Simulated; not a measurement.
# Ga: guest atoms put in

This session takes Ga and sets out to relax the crystal and test it as a host for H.

Method: DFT PBE, scalar-relativistic, plane waves, PAW.

7 further runs of the same task are left out: 2 that didn't finish, 5 set aside as unsound or not needed.

### Step 1. The system as given

Symmetry: C2/c, No. 15, monoclinic system. Conventional cell: a = 2.766 Å, b = 8.053 Å, c = 3.332 Å, α = 90.00°, β = 92.02°, γ = 90.00°. Ga (site symmetry 2) is surrounded by 8 Ga at 2.69 to 2.92 Å.

Structure file:

```
Ga
1.0
     1.38300   -4.02650    0.00000
     1.38300    4.02650    0.00000
    -0.11745    0.00000    3.32993
Ga
2
Direct
  0.86900 0.13100 0.25000
  0.13100 0.86900 0.75000
```

Source of the structure: the Crystallography Open Database.

### Step 2. A first look at the start

The input, input.yaml:

```yaml
crystal:
  lattice:
    - [1.383, -4.0265, 0.0]
    - [1.383, 4.0265, 0.0]
    - [-0.1174474948, 0.0, 3.3299294416]
  atoms:
    - { symbol: Ga, position: [0.869, 0.131, 0.25] }
    - { symbol: Ga, position: [0.131, 0.869, 0.75] }
basis:
  ecutwfc: 420
kpoints:
  mp_grid: { grid: [8, 8, 6] }
hamiltonian:
  xc: pbe
scf:
  occupations: { method: gaussian, width: 0.1 }
output:
  forces: true
  stress: true
  eigenvalues: true
```

On the command line:

```console
dft run input.yaml --threads 2 --pin off --max-ram 5120MiB --backend cpu --events-out ev --progress --plain --runs-dir out
```

The log of the run, shortened:

```text
[...]
SCF converged after 7 iterations
Free energy (F): -7566.003410 eV
[...]
E sigma→0 (E₀):  -7566.001221 eV
Entropy (-TS):   -0.004378 eV (-2.189 meV/atom)
Fermi energy:    9.861427 eV
[...]
--- Forces (eV/Å), atoms counted from 1 ---
  atom   1  Ga     0.00000000     0.21424551    -0.00000000
  atom   2  Ga    -0.00000000    -0.21424551     0.00000000
[...]
--- Stress (GPa, compression-positive) ---
        0.056424       0.000000      -0.371753
        0.000000       2.826549      -0.000000
       -0.371753      -0.000000       2.870895
  P = ⅓ Tr σ = 1.9180 GPa (19.180 kbar)
--- Band table (eV; the first three rows and the last of 114) ---
  k-point 0: bands = ["-5.2330", "-5.2261", "-5.1904", "-5.1647", "-4.8916", "-4.8894", "-4.8608", "-4.8592", "-4.8427", "-4.7060", "-1.3281", "7.8076", "8.2764", "11.5303", "15.3280", "19.5893", "20.0875"]
[...]
```

Wall time 2.3 s (2 threads of Arm Neoverse V2, shared host); peak memory 0.34 GiB.

From the probe: pressure 1.9 GPa, largest force 0.21 eV/Å, gap on this mesh none (metal). By this gap the next run takes a mesh of 14×14×10.

### Step 3. Full relaxation

Changes to input.yaml since step 2:

```diff
@@ -11,3 +11,3 @@
 kpoints:
-  mp_grid: { grid: [8, 8, 6] }
+  mp_grid: { grid: [14, 14, 10] }
 hamiltonian:
@@ -20 +20,10 @@
   eigenvalues: true
+  write_density: true
+  write_potential: true
+  elf: true
+  volumetric_format: npy
+relax:
+  adjacent_minimum: "off"
+  f_tol: 0.02
+  max_steps: 70
+  cell: { stress_tol: 0.1 }
```

On the command line:

```console
dft run input.yaml --threads 2 --pin off --max-ram 5120MiB --backend cpu --events-out ev --progress --plain --runs-dir out
```

The log of the run:

```text
Warning: RAYON_NUM_THREADS=2 ignored (pool sized by the plan → 2); use --threads N
Engine: dft, aarch64-unknown-linux-gnu
Pseudopotentials: kind: paw
Pseudopotential: Ga, paw, valence charge 13, recommended cutoff 420 eV (normal), Ga.paw
Functional definition: PBE
  parameter kappa = 0.804
  parameter beta = 0.06672455060314922
  exchange = pbe_x(kappa = kappa, mu = beta*pi^2/3)
  correlation = pbe_c(beta = beta)
Crystal: 2 atoms, lattice volume = 37.086 Å³
Basis set: ecut = 420 eV, 721 PW (Γ), exchange–correlation on 60×60×48 points (8 copies of the dense FFT grid, shifted against one another)
Bands: 17, of which v1, the nominal top of the filled ones, is band 13 counted from 1 (12 counted from 0)
Symmetry: 4 space group operations
Space group: C2/c (ITA 15), of the structure as read, at distance tolerance 3.3e-5 Å
k-points: 534 of 1960
Non-local potential: Ga, projectors of the file, l = 0: 2, l = 1: 2, l = 2: 3, l = 3: 1
PAW form: soft (Blöchl's): semilocal exchange-correlation on the pseudo side does not see the compensation charge
PAW one-centre angular grid: Ga, 590 points (default); XC on 64 Gauss nodes
Initial density: superposition of atomic densities (neutral atoms: chi_scale 0, normalization atom), corrected by the library's trained network
Initial wavefunctions: pseudopotential atomic-orbital guess
Functional: x = pbe(κ = 0.804, μ = 0.2195149727645171), c = pbe(β = 0.06672455060314922)
SCF iter   1: F=—  HF=-7565.995209 eV  |F-HF|=—  |Δ(HF+E_count)|=         —  Δρ=1.13e-3  dr2=5.52e-4  ethr=1.77e-3  ⟨swp⟩=5.1  Hψ=42144  notcnv=0
preconditioner: auto → Kerker (q_TF=auto, 2.571 Å⁻¹)  [metal: Δε(μ)=0.014 eV  Ē_g=17.226 eV  σ=0.100 eV  W_gap=0.08  n_scr=12 (ndim 8)  ℏωp=31.1 eV  f_vac=0.000  D(μ)=0.64/eV (n_scr^D=2)]
SCF iter   2: F=—  HF=-7565.994713 eV  |F-HF|=—  |Δ(HF+E_count)|=   4.96e-4  Δρ=7.87e-4  dr2=2.82e-4  ethr=2.12e-6  ⟨swp⟩=2.0  Hψ=18998  notcnv=0
SCF iter   3: F=—  HF=-7565.994693 eV  |F-HF|=—  |Δ(HF+E_count)|=   1.92e-5  Δρ=4.38e-4  dr2=1.20e-4  ethr=1.08e-6  ⟨swp⟩=2.0  Hψ=14330  notcnv=0
SCF iter   4: F=—  HF=-7565.994708 eV  |F-HF|=—  |Δ(HF+E_count)|=   1.42e-5  Δρ=2.28e-4  dr2=1.01e-5  ethr=4.62e-7  ⟨swp⟩=3.0  Hψ=16025  notcnv=0
SCF iter   5: F=—  HF=-7565.994687 eV  |F-HF|=—  |Δ(HF+E_count)|=   2.05e-5  Δρ=5.25e-5  dr2=6.42e-7  ethr=3.88e-8  ⟨swp⟩=2.0  Hψ=15914  notcnv=0
SCF iter   6: F=—  HF=-7565.994688 eV  |F-HF|=—  |Δ(HF+E_count)|=   4.46e-7  Δρ=2.46e-5  dr2=1.13e-7  ethr=2.47e-9  ⟨swp⟩=2.9  Hψ=16038  notcnv=0
SCF iter   7: F=-7565.994687 eV  HF=-7565.994687 eV  |F-HF|=6.29e-9  |Δ(HF+E_count)|=   9.16e-8  Δρ=3.88e-6  dr2=3.89e-9  ethr=3.85e-10  ⟨swp⟩=8.4  Hψ=59603  notcnv=0
SCF 1 converged in 7 iterations: F = -7565.994687 eV  dr2 = 3.89e-9
relax step   1: F+E_penalty+E_count = -7565.99468746 eV  Δ(F+E_penalty+E_count) = +0.000e0 eV  max|allowed force component| = 1.984e-1 eV/Å  Δτ_max = 0.0000 Å  P = +1.745 GPa  Ω = 37.086 Å³  (7 SCF iters, dr2 threshold 1.00e-7 eV, accepted)
Crystal: 2 atoms, lattice volume = 38.087 Å³
Basis set: ecut = 420 eV, 759 PW (Γ), exchange–correlation on 60×60×48 points (8 copies of the dense FFT grid, shifted against one another)
Initial density: handed on by an earlier stage of this run
Initial wavefunctions: those handed on with the density
iter 1 solved again at ethr=3.61e-6 eV; its pass at ethr=3.10e-3 eV (dr2=9.38e-4 eV) is discarded
SCF iter   1: F=—  HF=-7566.006012 eV  |F-HF|=—  |Δ(HF+E_count)|=         —  Δρ=1.65e-3  dr2=9.31e-4  ethr=3.61e-6  ⟨swp⟩=1.2  Hψ=57769  notcnv=0
preconditioner: auto → Kerker (q_TF=auto, 2.560 Å⁻¹)  [metal: Δε(μ)=0.008 eV  Ē_g=17.112 eV  σ=0.100 eV  W_gap=0.04  n_scr=12 (ndim 8)  ℏωp=30.7 eV  f_vac=0.000  D(μ)=0.65/eV (n_scr^D=2)]
SCF iter   2: F=—  HF=-7566.005867 eV  |F-HF|=—  |Δ(HF+E_count)|=   1.45e-4  Δρ=9.51e-4  dr2=3.45e-4  ethr=3.58e-6  ⟨swp⟩=2.0  Hψ=15299  notcnv=0
SCF iter   3: F=—  HF=-7566.005834 eV  |F-HF|=—  |Δ(HF+E_count)|=   3.28e-5  Δρ=3.40e-4  dr2=5.12e-5  ethr=1.33e-6  ⟨swp⟩=2.0  Hψ=15624  notcnv=0
SCF iter   4: F=—  HF=-7566.005796 eV  |F-HF|=—  |Δ(HF+E_count)|=   3.85e-5  Δρ=1.35e-4  dr2=4.95e-6  ethr=1.97e-7  ⟨swp⟩=2.0  Hψ=16015  notcnv=0
SCF iter   5: F=—  HF=-7566.005795 eV  |F-HF|=—  |Δ(HF+E_count)|=   4.73e-7  Δρ=2.30e-5  dr2=3.16e-7  ethr=1.90e-8  ⟨swp⟩=2.6  Hψ=16278  notcnv=0
SCF iter   6: F=-7566.005795 eV  HF=-7566.005795 eV  |F-HF|=3.52e-9  |Δ(HF+E_count)|=   1.31e-8  Δρ=8.03e-6  dr2=2.51e-8  ethr=7.69e-10  ⟨swp⟩=8.9  Hψ=62275  notcnv=0
SCF 2 converged in 6 iterations: F = -7566.005795 eV  dr2 = 2.51e-8
relax step   2: F+E_penalty+E_count = -7566.00579535 eV  Δ(F+E_penalty+E_count) = -1.111e-2 eV  max|allowed force component| = 3.755e-2 eV/Å  Δτ_max = 0.0182 Å  P = +0.277 GPa  Ω = 38.087 Å³  energy of the carried Pulay correction = -3.129e-4 eV  (6 SCF iters, dr2 threshold 2.00e-7 eV, accepted)
Crystal: 2 atoms, lattice volume = 38.313 Å³
Basis set: ecut = 420 eV, 763 PW (Γ), exchange–correlation on 60×60×48 points (8 copies of the dense FFT grid, shifted against one another)
iter 1 solved again at ethr=5.12e-7 eV; its pass at ethr=3.10e-3 eV (dr2=1.33e-4 eV) is discarded
SCF iter   1: F=—  HF=-7566.007138 eV  |F-HF|=—  |Δ(HF+E_count)|=         —  Δρ=5.68e-4  dr2=1.29e-4  ethr=5.12e-7  ⟨swp⟩=2.0  Hψ=57879  notcnv=0
preconditioner: auto → Kerker (q_TF=auto, 2.558 Å⁻¹)  [metal: Δε(μ)=0.020 eV  Ē_g=17.066 eV  σ=0.100 eV  W_gap=0.11  n_scr=12 (ndim 8)  ℏωp=30.6 eV  f_vac=0.000  D(μ)=0.66/eV (n_scr^D=2)]
SCF iter   2: F=—  HF=-7566.007112 eV  |F-HF|=—  |Δ(HF+E_count)|=   2.54e-5  Δρ=3.45e-4  dr2=5.50e-5  ethr=4.96e-7  ⟨swp⟩=1.0  Hψ=9078  notcnv=0
SCF iter   3: F=—  HF=-7566.007106 eV  |F-HF|=—  |Δ(HF+E_count)|=   5.75e-6  Δρ=1.07e-4  dr2=4.01e-6  ethr=2.12e-7  ⟨swp⟩=2.1  Hψ=15881  notcnv=0
SCF iter   4: F=—  HF=-7566.007104 eV  |F-HF|=—  |Δ(HF+E_count)|=   2.86e-6  Δρ=5.45e-5  dr2=7.18e-7  ethr=1.54e-8  ⟨swp⟩=2.0  Hψ=16003  notcnv=0
SCF iter   5: F=-7566.007103 eV  HF=-7566.007104 eV  |F-HF|=3.16e-8  |Δ(HF+E_count)|=   1.07e-7  Δρ=9.70e-6  dr2=7.25e-8  ethr=7.69e-10  ⟨swp⟩=9.0  Hψ=68461  notcnv=0
SCF 3 converged in 5 iterations: F = -7566.007103 eV  dr2 = 7.25e-8
relax step   3: F+E_penalty+E_count = -7566.00710350 eV  Δ(F+E_penalty+E_count) = -1.308e-3 eV  max|allowed force component| = 2.477e-3 eV/Å  Δτ_max = 0.0057 Å  P = +0.002 GPa  Ω = 38.313 Å³  energy of the carried Pulay correction = -3.827e-4 eV  (5 SCF iters, dr2 threshold 2.00e-7 eV, accepted)
Crystal: 2 atoms, lattice volume = 38.388 Å³
Basis set: ecut = 420 eV, 755 PW (Γ), exchange–correlation on 60×60×48 points (8 copies of the dense FFT grid, shifted against one another)
iter 1 solved again at ethr=2.25e-7 eV; its pass at ethr=3.10e-3 eV (dr2=5.84e-5 eV) is discarded
SCF iter   1: F=—  HF=-7566.007477 eV  |F-HF|=—  |Δ(HF+E_count)|=         —  Δρ=3.18e-4  dr2=5.14e-5  ethr=2.25e-7  ⟨swp⟩=3.0  Hψ=58251  notcnv=0
preconditioner: auto → Kerker (q_TF=auto, 2.557 Å⁻¹)  [metal: Δε(μ)=0.018 eV  Ē_g=17.049 eV  σ=0.100 eV  W_gap=0.10  n_scr=12 (ndim 8)  ℏωp=30.6 eV  f_vac=0.000  D(μ)=0.66/eV (n_scr^D=2)]
SCF iter   2: F=—  HF=-7566.007464 eV  |F-HF|=—  |Δ(HF+E_count)|=   1.36e-5  Δρ=2.09e-4  dr2=2.30e-5  ethr=1.98e-7  ⟨swp⟩=1.0  Hψ=9078  notcnv=0
SCF iter   3: F=—  HF=-7566.007462 eV  |F-HF|=—  |Δ(HF+E_count)|=   2.14e-6  Δρ=6.85e-5  dr2=1.27e-6  ethr=8.85e-8  ⟨swp⟩=2.1  Hψ=15850  notcnv=0
SCF iter   4: F=—  HF=-7566.007460 eV  |F-HF|=—  |Δ(HF+E_count)|=   1.37e-6  Δρ=2.53e-5  dr2=1.83e-7  ethr=4.88e-9  ⟨swp⟩=2.0  Hψ=16009  notcnv=0
SCF iter   5: F=-7566.007460 eV  HF=-7566.007460 eV  |F-HF|=9.33e-9  |Δ(HF+E_count)|=   5.65e-9  Δρ=6.06e-6  dr2=1.69e-8  ethr=6.20e-10  ⟨swp⟩=8.2  Hψ=56235  notcnv=0
SCF 4 converged in 5 iterations: F = -7566.007460 eV  dr2 = 1.69e-8
relax step   4: F+E_penalty+E_count = -7566.00746034 eV  Δ(F+E_penalty+E_count) = -3.568e-4 eV  max|allowed force component| = 5.859e-5 eV/Å  Δτ_max = 0.0010 Å  P = -0.075 GPa  Ω = 38.388 Å³  energy of the carried Pulay correction = -4.055e-4 eV  (5 SCF iters, dr2 threshold 1.61e-7 eV, accepted)
Crystal: 2 atoms, lattice volume = 38.430 Å³
iter 1 solved again at ethr=2.13e-8 eV; its pass at ethr=3.10e-3 eV (dr2=5.54e-6 eV) is discarded
SCF iter   1: F=—  HF=-7566.007465 eV  |F-HF|=—  |Δ(HF+E_count)|=         —  Δρ=1.22e-4  dr2=4.18e-6  ethr=2.13e-8  ⟨swp⟩=3.0  Hψ=57271  notcnv=0
preconditioner: auto → Kerker (q_TF=auto, 2.556 Å⁻¹)  [metal: Δε(μ)=0.027 eV  Ē_g=17.043 eV  σ=0.100 eV  W_gap=0.15  n_scr=12 (ndim 8)  ℏωp=30.5 eV  f_vac=0.000  D(μ)=0.66/eV (n_scr^D=2)]
SCF iter   2: F=—  HF=-7566.007457 eV  |F-HF|=—  |Δ(HF+E_count)|=   8.19e-6  Δρ=7.93e-5  dr2=1.95e-6  ethr=1.61e-8  ⟨swp⟩=1.0  Hψ=9078  notcnv=0
SCF iter   3: F=-7566.007457 eV  HF=-7566.007457 eV  |F-HF|=1.29e-9  |Δ(HF+E_count)|=   6.36e-8  Δρ=7.41e-6  dr2=1.05e-8  ethr=2.57e-10  ⟨swp⟩=7.3  Hψ=61472  notcnv=0
SCF 5 converged in 3 iterations: F = -7566.007457 eV  dr2 = 1.05e-8
relax step   5: F+E_penalty+E_count = -7566.00745719 eV  Δ(F+E_penalty+E_count) = +3.147e-6 eV  max|allowed force component| = 7.939e-3 eV/Å  Δτ_max = 0.0000 Å  P = -0.111 GPa  Ω = 38.430 Å³  energy of the carried Pulay correction = -4.185e-4 eV  (3 SCF iters, dr2 threshold 6.68e-8 eV, accepted)
Crystal: 2 atoms, lattice volume = 38.364 Å³
Basis set: ecut = 420 eV, 751 PW (Γ), exchange–correlation on 60×60×48 points (8 copies of the dense FFT grid, shifted against one another)
iter 1 solved again at ethr=3.33e-8 eV; its pass at ethr=3.10e-3 eV (dr2=8.66e-6 eV) is discarded
SCF iter   1: F=—  HF=-7566.007552 eV  |F-HF|=—  |Δ(HF+E_count)|=         —  Δρ=1.31e-4  dr2=7.38e-6  ethr=3.33e-8  ⟨swp⟩=3.0  Hψ=56705  notcnv=0
SCF iter   2: F=—  HF=-7566.007542 eV  |F-HF|=—  |Δ(HF+E_count)|=   9.05e-6  Δρ=7.96e-5  dr2=3.21e-6  ethr=2.84e-8  ⟨swp⟩=1.0  Hψ=9078  notcnv=0
SCF iter   3: F=—  HF=-7566.007542 eV  |F-HF|=—  |Δ(HF+E_count)|=   3.25e-7  Δρ=2.68e-5  dr2=2.45e-7  ethr=1.23e-8  ⟨swp⟩=2.0  Hψ=15813  notcnv=0
SCF iter   4: F=-7566.007542 eV  HF=-7566.007542 eV  |F-HF|=1.14e-8  |Δ(HF+E_count)|=   2.08e-7  Δρ=1.32e-5  dr2=4.42e-8  ethr=3.80e-10  ⟨swp⟩=10.1  Hψ=74003  notcnv=0
SCF 6 converged in 4 iterations: F = -7566.007542 eV  dr2 = 4.42e-8
relax step   6: F+E_penalty+E_count = -7566.00754192 eV  Δ(F+E_penalty+E_count) = -8.472e-5 eV  max|allowed force component| = 1.071e-3 eV/Å  Δτ_max = 0.0013 Å  P = -0.024 GPa  Ω = 38.364 Å³  energy of the carried Pulay correction = -3.981e-4 eV  (4 SCF iters, dr2 threshold 9.88e-8 eV, accepted)
Initial wavefunctions: pseudopotential atomic-orbital guess (no wavefunctions were taken with the density)
iter 1 solved again at ethr=1.55e-7 eV; its pass at ethr=3.10e-3 eV (dr2=4.03e-5 eV) is discarded
SCF iter   1: F=—  HF=-7566.006826 eV  |F-HF|=—  |Δ(HF+E_count)|=         —  Δρ=6.95e-4  dr2=4.17e-6  ethr=1.55e-7  ⟨swp⟩=2.8  Hψ=61032  notcnv=0
preconditioner: auto → Kerker (q_TF=auto, 2.557 Å⁻¹)  [metal: Δε(μ)=0.018 eV  Ē_g=17.050 eV  σ=0.100 eV  W_gap=0.10  n_scr=12 (ndim 8)  ℏωp=30.6 eV  f_vac=0.000  D(μ)=0.66/eV (n_scr^D=2)]
SCF iter   2: F=—  HF=-7566.007645 eV  |F-HF|=—  |Δ(HF+E_count)|=   8.19e-4  Δρ=3.55e-4  dr2=1.31e-6  ethr=1.60e-8  ⟨swp⟩=2.9  Hψ=16155  notcnv=0
SCF iter   3: F=—  HF=-7566.007926 eV  |F-HF|=—  |Δ(HF+E_count)|=   2.81e-4  Δρ=3.37e-5  dr2=2.12e-8  ethr=5.02e-9  ⟨swp⟩=2.9  Hψ=16099  notcnv=0
SCF iter   4: F=—  HF=-7566.007928 eV  |F-HF|=—  |Δ(HF+E_count)|=   2.22e-6  Δρ=7.60e-6  dr2=5.20e-9  ethr=8.16e-11  ⟨swp⟩=2.0  Hψ=16042  notcnv=0
SCF iter   5: F=—  HF=-7566.007928 eV  |F-HF|=—  |Δ(HF+E_count)|=   9.64e-8  Δρ=1.19e-6  dr2=6.31e-10  ethr=2.00e-11  ⟨swp⟩=2.0  Hψ=15178  notcnv=0
SCF iter   6: F=-7566.007928 eV  HF=-7566.007928 eV  |F-HF|=5.09e-11  |Δ(HF+E_count)|=  4.34e-10  Δρ=4.17e-7  dr2=7.30e-11  ethr=1.00e-12  ⟨swp⟩=6.0  Hψ=44566  notcnv=0
SCF 7 converged in 6 iterations: F = -7566.007928 eV  dr2 = 7.30e-11
relax step   7: F+E_penalty+E_count = -7566.00792812 eV  Δ(F+E_penalty+E_count) = -3.862e-4 eV  max|allowed force component| = 9.630e-4 eV/Å  Δτ_max = 0.0000 Å  P = -0.027 GPa  Ω = 38.364 Å³  stress off target by 4.73e-2 GPa  SCF on the basis re-selected at this cell (its energy is not comparable with the rows above)  (6 SCF iters)
basis re-selected at this cell: Δ(F+E_penalty+E_count) = -3.862e-4 eV, ΔP = -0.002 GPa vs the last step (what re-selecting the basis moved, of the pressure what is left beyond the Pulay correction that the steps carried, after the strain that the cell walked since its last selection, with what the two solves' SCF thresholds leave and, on support functions, any second-order correction that the steps lacked; it is no measure of the basis error at this ecutwfc). This SCF's stress stands 4.73e-2 GPa from its target on what of the cell is left free (relax.cell.stress_tol is 1.00e-1 GPa) and its largest allowed force component is 9.63e-4 eV/Å (relax.f_tol is 2.00e-2 eV/Å): within both
SCF converged after 6 iterations
Free energy (F): -7566.007928 eV
Harris-Foulkes:  -7566.007928 eV  (|F-HF|=5.09e-11)
Internal energy: -7566.004606 eV  (E = F + TS)
E sigma→0 (E₀):  -7566.006267 eV
Entropy (-TS):   -0.003323 eV (-1.661 meV/atom)
Fermi energy:    9.456822 eV
--- Per-component energies (eV) ---
  E_band       = -78.234817
  E_kinetic    = 229.424667
  E_local      = -3636.651202  (includes V_loc(G=0)·N_el)
  E_nonlocal   = 844.696273
  E_hartree    = 1706.395645
  E_xc         = -138.617959
  E_vxc        = -116.149954  (∫ρ·V_xc dr)
  E_paw        = -3971.675611  (= ΣΔE_a)
  E_vpaw       = -812.345767  (= ΣTr[D̂ρ^β])
  E_aug_tail   = -0.000214  (compensation charges beyond the density's cutoff)
  E_ewald      = -2599.576204
  E_smearing   = -0.003323  (= −TS)
  E_closure    = 0.000000  (closes the sum)
  Σ components = -7566.007928   (vs F -7566.007928, Δ=0.00e0)
--- Forces (eV/Å), atoms counted from 1 ---
  atom   1  Ga     0.00000000    -0.00096300     0.00000000
  atom   2  Ga     0.00000000     0.00096300     0.00000000
  max |Σ_I F_I| component: 0.00e0 eV/Å
--- Stress (GPa, compression-positive) ---
       -0.042814       0.000000      -0.012665
        0.000000      -0.025897       0.000000
       -0.012665       0.000000      -0.011589
  P = ⅓ Tr σ = -0.0268 GPa (-0.268 kbar)
--- Band table (eV; the first three rows and the last of 534) ---
  k-point 0: bands = ["-5.6313", "-5.6303", "-5.5746", "-5.5704", "-5.3427", "-5.3403", "-5.2950", "-5.2924", "-5.2846", "-5.1595", "-1.5401", "7.4683", "7.7976", "11.3047", "15.0171", "18.3851", "19.3578"]
  k-point 1: bands = ["-5.6402", "-5.6137", "-5.5749", "-5.5554", "-5.3583", "-5.3552", "-5.2881", "-5.2798", "-5.2788", "-5.1734", "-1.4031", "7.6235", "7.6273", "10.3672", "16.4886", "18.4467", "18.5501"]
  k-point 2: bands = ["-5.6477", "-5.5776", "-5.5761", "-5.5208", "-5.3843", "-5.3800", "-5.2969", "-5.2595", "-5.2572", "-5.2094", "-0.9909", "6.6596", "8.0990", "9.6645", "16.6512", "16.6877", "18.7965"]
  k-point 533: bands = ["-5.5778", "-5.5778", "-5.5224", "-5.5224", "-5.3611", "-5.3611", "-5.3066", "-5.3066", "-5.2891", "-5.2891", "3.5510", "3.5510", "5.3090", "5.3090", "19.4812", "19.4812", "21.0118"]
--- Relaxed structure (6 steps of the walk, 6 accepted, 1 SCFs on fresh bases) ---
  F+E_penalty+E_count = -7566.00792812 eV   max|allowed force component| = 9.630e-4 eV/Å   (the final SCF, on the basis selected at the relaxed cell)
  cell:  # Å, volume = 38.3636 Å³
    - [1.4136003267875732, -4.072780147873992, -0.022404625228641447]
    - [1.4136003267875732, 4.072780147873992, -0.022404625228641468]
    - [-0.17399106160992706, -8.34862806555337e-18, 3.3345024635235863]
  atoms:
    - { symbol: Ga, position: [0.8657540642560183, 0.1342459357439819, 0.25] }
    - { symbol: Ga, position: [0.13424593574398186, 0.8657540642560182, 0.7500000000000001] }
```

It took 64 s on 2 threads of Arm Neoverse V2, shared host; peak memory 0.58 GiB.

Relaxation path:

| step | energy from step 1 (eV/cell) | largest force component (eV/Å) | pressure (GPa) | volume (Å³) |
| --- | --- | --- | --- | --- |
| 1 | 0.0000 | 0.1984 | 1.74 | 37.09 |
| 2 | -0.0111 | 0.0376 | 0.28 | 38.09 |
| 3 | -0.0124 | 0.0025 | 0.00 | 38.31 |
| 4 | -0.0128 | 0.0001 | -0.07 | 38.39 |
| 5 | -0.0128 | 0.0079 | -0.11 | 38.43 |
| 6 | -0.0129 | 0.0011 | -0.02 | 38.36 |
| 7 | -0.0132 | 0.0010 | -0.03 | 38.36 |

Step 1 is the start. Step 7 repeats the geometry before it on a plane-wave basis chosen anew for that cell, so its energy need not be comparable with the rows above.

Lengths and angles in the start's conventional setting:

|  | before | after | change |
| --- | --- | --- | --- |
| a (Å) | 2.766 | 2.828 | +2.2 % |
| b (Å) | 8.053 | 8.146 | +1.1 % |
| c (Å) | 3.332 | 3.339 | +0.2 % |
| β (°) | 92.02 | 93.89 | +2.0 % |
| volume (Å³/atom) | 18.54 | 19.18 | +3.4 % |
| shortest distance (Å) | 2.688 | 2.751 | +2.3 % |
| space group (0.01 Å) | C2/c | C2/c | same |

The run keeps the 4 symmetry operations of the start, so it could not have lowered the symmetry.

Axes a, b and c in the maps are those of this run's conventional cell (a, b, c = 2.828, 8.146, 3.339 Å).

Density in a lattice plane of the grid's cell (edges 8.15 and 3.34 Å, at 0.500 of the third edge), which holds Ga.

Ten even steps from ' ' (0.05 e/Å³) to '@' (41.02 e/Å³):
```
                ..::                            
                ++@@::                          
                ..::                            
                                                
                              ::..              
                            ::@@++              
                              ::..              
                                                
```
Columns run along the first of these edges and rows up along the second, over one cell in 24 and 8 even steps from the bottom left corner. Atoms in the plane (fractional): Ga at (0.63, 0.25), Ga at (0.37, 0.75).

ELF in the same plane.

Values, 6 rows by 12 columns:
```
0.15 0.09 0.19 0.29 0.04 0.11 0.38 0.32 0.26 0.36 0.44 0.35
0.15 0.09 0.19 0.29 0.05 0.11 0.38 0.32 0.26 0.36 0.44 0.35
0.13 0.22 0.32 0.35 0.27 0.30 0.49 0.30 0.27 0.35 0.32 0.22
0.15 0.35 0.44 0.36 0.26 0.32 0.38 0.11 0.05 0.29 0.19 0.09
0.15 0.35 0.44 0.36 0.26 0.32 0.38 0.11 0.04 0.29 0.19 0.09
0.13 0.22 0.32 0.35 0.28 0.30 0.49 0.30 0.28 0.35 0.32 0.22
```
Columns run along the first of these edges and rows up along the second, over one cell in 12 and 6 even steps from the bottom left corner. Atoms in the plane (fractional): Ga at (0.63, 0.25), Ga at (0.37, 0.75).

Both are smooth fields of the valence electrons: close to the nuclei they are not physical.

The highest ELF values outside the cores: 0.49 on the Ga–Ga line, 1.4 Å from Ga.

### Step 4. Case: 2 H put on empty site 1 in one host cell

The empty site lies 2.11 Å from the nearest host atom; the cell of 1 host cell is widened for the start only if the site is tight.

The cell holds 2 Ga, 2 H: a = 4.311 Å, b = 4.311 Å, c = 3.339 Å, α = 91.28°, β = 91.28°, γ = 141.71°.

(Continued in part 2 of 3.)
